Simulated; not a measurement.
Program: an electronic-structure code.

input.yaml

```yaml
crystal:
  lattice:
    - [7.101242, 0.0, 0.0]
    - [0.0, 5.732559, 0.0]
    - [0.0, 0.0, 16.099904]
  atoms:
    - { symbol: In, position: [-0.00191369, 0.48926998, 0.11792254] }
    - { symbol: In, position: [0.25, 0.0004769, 0.0621122] }
    - { symbol: "N", position: [-0.00547709, 0.86422799, 0.12487917] }
    - { symbol: "N", position: [0.25, 0.3795231, 0.0621122] }
    - { symbol: In, position: [0.24930806, 0.51689916, 0.30505702] }
    - { symbol: In, position: [0.02256473, 0.00823558, 0.24735024] }
    - { symbol: "N", position: [0.24894417, 0.88048776, 0.3184594] }
    - { symbol: "N", position: [-0.00314435, 0.37672374, 0.25290312] }
    - { symbol: In, position: [0.50194329, 0.48926817, 0.11795991] }
    - { symbol: In, position: [0.75, 0.0004769, 0.0621122] }
    - { symbol: "N", position: [0.50545398, 0.86434635, 0.12500306] }
    - { symbol: "N", position: [0.75, 0.3795231, 0.0621122] }
    - { symbol: In, position: [0.74904323, 0.45353044, 0.33060977] }
    - { symbol: In, position: [0.47672445, 0.00779796, 0.24760723] }
    - { symbol: "N", position: [0.74514671, 0.90236349, 0.35635675] }
    - { symbol: "N", position: [0.50149866, 0.37634106, 0.2529935] }
    - { symbol: C, position: [0.74671885, -0.03788455, 0.43159892] }
    - { symbol: O, position: [0.74701113, -0.04517856, 0.50643501] }
basis:
  ecutwfc: 420.0
kpoints:
  mp_grid: { grid: [1, 2, 1] }
hamiltonian:
  xc: pbe
  pseudopotentials: { kind: paw, paw: { folder: soft_1 } }
scf:
  occupations: { method: fermi_dirac, width: 0.05 }
  lower_state_search: "off"
  max_iter: 100
md:
  timestep: -0.5
  n_steps: 25
  ensemble: nvt_nose_hoover
  temperature: 600.0
  initial_velocities: maxwell_boltzmann
  seed: 968956
  nose_hoover: { tau: 50.0, chain_length: 5 }
  constraints: [{ sites: [1, 3, 9, 11] }]
```

Launched with:

```bash
$ dft run input.yaml --threads 1 --pin off --max-ram 3072MiB --backend cpu --events-out ev --progress --plain --runs-dir out
```

Does this input run?

The program refused the input.

```
Error: invalid value for `md.timestep`: must be finite and > 0; got -0.5 fs
```

Timing: the PBE dynamics run behind this (18 atoms in its input) lasted 0.03 s of wall time on one thread of Arm Neoverse V1. The host was shared, and the program was a development build.
